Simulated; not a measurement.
# Mg (Magnesium): elastic constants

This session takes Mg (Magnesium) and sets out to get the elastic tensor.

Computed with an electronic-structure code (DFT PBEsol, scalar-relativistic, plane waves, PAW, unless a step's input says otherwise).

2 further runs of the same task are left out: 2 set aside as unsound or not needed.

## 1. The starting structure

The structure is hexagonal, space group P6_3/mmc (No. 194). The conventional cell has a = 3.187 Å, b = 3.187 Å, c = 5.131 Å, α = 90.00°, β = 90.00°, γ = 120.00°. Mg (site symmetry -6m2) has 12 Mg at 3.16 to 3.19 Å as nearest neighbours.

Structure file:

```
Mg
1.0
     3.18684    0.00000    0.00000
    -1.59342    2.75988    0.00000
     0.00000    0.00000    5.13050
Mg
2
Direct
  0.33333 0.66667 0.25000
  0.66667 0.33333 0.75000
```

This cell was relaxed beforehand with the same method: volume 22.56 Å³/atom, gap on the mesh none (metal).

## 2. Strained cells: the elastic tensor

input.yaml reads:

```yaml
crystal:
  lattice:
    - [3.1868356389, 0.0, 0.0]
    - [-1.5934178194, 2.759880621, 0.0]
    - [0.0, 0.0, 5.1305031905]
  atoms:
    - { symbol: Mg, position: [0.3333333333, 0.6666666667, 0.25] }
    - { symbol: Mg, position: [0.6666666667, 0.3333333333, 0.75] }
basis:
  ecutwfc: 420
kpoints:
  mp_grid: { grid: [15, 15, 8] }
hamiltonian:
  xc: pbesol
scf:
  occupations: { method: fermi_dirac, width: 0.15 }
output:
  forces: true
  stress: true
  eigenvalues: true
elastic:
  mode: relaxed_ion
  amplitude: 0.005
```

On the command line:

```sh
dft run input.yaml --threads 1 --pin off --max-ram 2560MiB --backend cpu --events-out ev --progress --plain --runs-dir out
```

What does the calculation give? Wanted: C11, C12, C44; C33, C13, C66; B, G, E; Poisson ratio; Debye temperature.

**Answer**, as computed:

| quantity | value |
| --- | --- |
| C11, C12, C44 (relaxed-ion) | 64, 26, 19 GPa |
| C33, C13, C66 (relaxed-ion) | 71, 20, 19 GPa |
| B, G, E (Hill) (relaxed-ion) | 37, 20, 51 GPa |
| Poisson ratio (relaxed-ion) | 0.27 |
| Debye temperature | 392 K |

In words: The tensor is positive definite (least eigenvalue 19 GPa), so the crystal resists every homogeneous strain. By Pugh's rule of thumb B/G = 1.85 (over 1.75) points to a ductile solid; Young's modulus ranges from about 48 to 62 GPa with direction. Against the measured bulk modulus of Mg, 32.5 GPa (300 K; powder; quoted in “Thermoelastic equation of state and melting of Mg metal at high pressure and high temperature”, 2019, arxiv:1909.00645), the calculated 37 GPa is off by +14.0 %. The run is for a static lattice at zero temperature.

**Sources of the measured values.**

Magnesium, hexagonal close-packed (P6₃/mmc)

Q: What is the spacing of the hexagonal planes?
A: STEM fringes in the Mg layers of a Mg/Co multilayer give c/2 = 0.26 ± 0.01 nm, matching bulk Mg [3]. This agrees with the hexagonal close-packed structure but is too coarse to test a computed c.

Q: How stiff is it?
A: Nanoindentation of a diamond-polished polycrystal gives a Young modulus of 38 ± 2 GPa [2], below the usual 45 GPa or so.

Q: How well does it conduct?
A: At room temperature, a film on glass has a resistivity of 5.69 ± 0.06 μΩ cm, above the usual 4.4 μΩ cm or so, probably because of surface oxide or impurities [1]. Phonons and defects supply all of this, so a static, perfect crystal would show none.

Q: What do core-level spectra show?
A: XPS of an argon-sputtered film puts Mg 2p at 48.7 eV [6], a doubtful value about 1 eV below the usual one. In ball-milled Mg(B₃H₈)₂–MgH₂, a small, broad X-ray absorption peak near 1300 eV is assigned to metallic Mg at the surface [5].

Q: How does its deposition compare with sodium's?
A: In tetrahydrofuran, cyclic voltammetry places Mg deposition 0.57 V above that of Na [4], which is not a difference of standard potentials.

Sources

[1] "The highly tunable Mg-Ni-H switchable mirror system" (2005, arXiv:cond-mat/0503147)
[2] "Enhancing Magnesium Bioactivity for Biomedical Applications: Effects of Laser Texturing and Sandblasting on Surface Properties" (2024, doi:10.3390/ma17204978)
[3] "Investigation of the thermal stability of Mg/Co periodic multilayers for EUV applications" (2011, arXiv:1112.1292)
[4] "Magnesium-Sodium Hybrid Battery With High Voltage, Capacity and Cyclability" (2018, doi:10.3389/fchem.2018.00611)
[5] "Thermal Conversion of Unsolvated Mg(B3H8)2 to BH4– in the Presence of MgH2" (2021, doi:10.1021/acsaem.1c00159)
[6] "Destabilized Passivation Layer on Magnesium-Based Intermetallics as Potential Anode Active Materials for Magnesium Ion Batteries" (2019, doi:10.3389/fchem.2019.00007)

“Thermoelastic equation of state and melting of Mg metal at high pressure and high temperature”, 2019, arxiv:1909.00645 quotes, for a powder of Mg at 300 K: bulk modulus 32.5 ± 0.4 GPa.

Wall-clock times with 2 atoms in the input: PBEsol cell relaxation (2 runs), 11 s each; PBEsol elastic-constant run, 3.8 min. They ran on one thread of Intel Xeon Platinum 8488C (Sapphire Rapids). Each time covers all that its run computed. The hosts were shared with other jobs. The program was a development build.
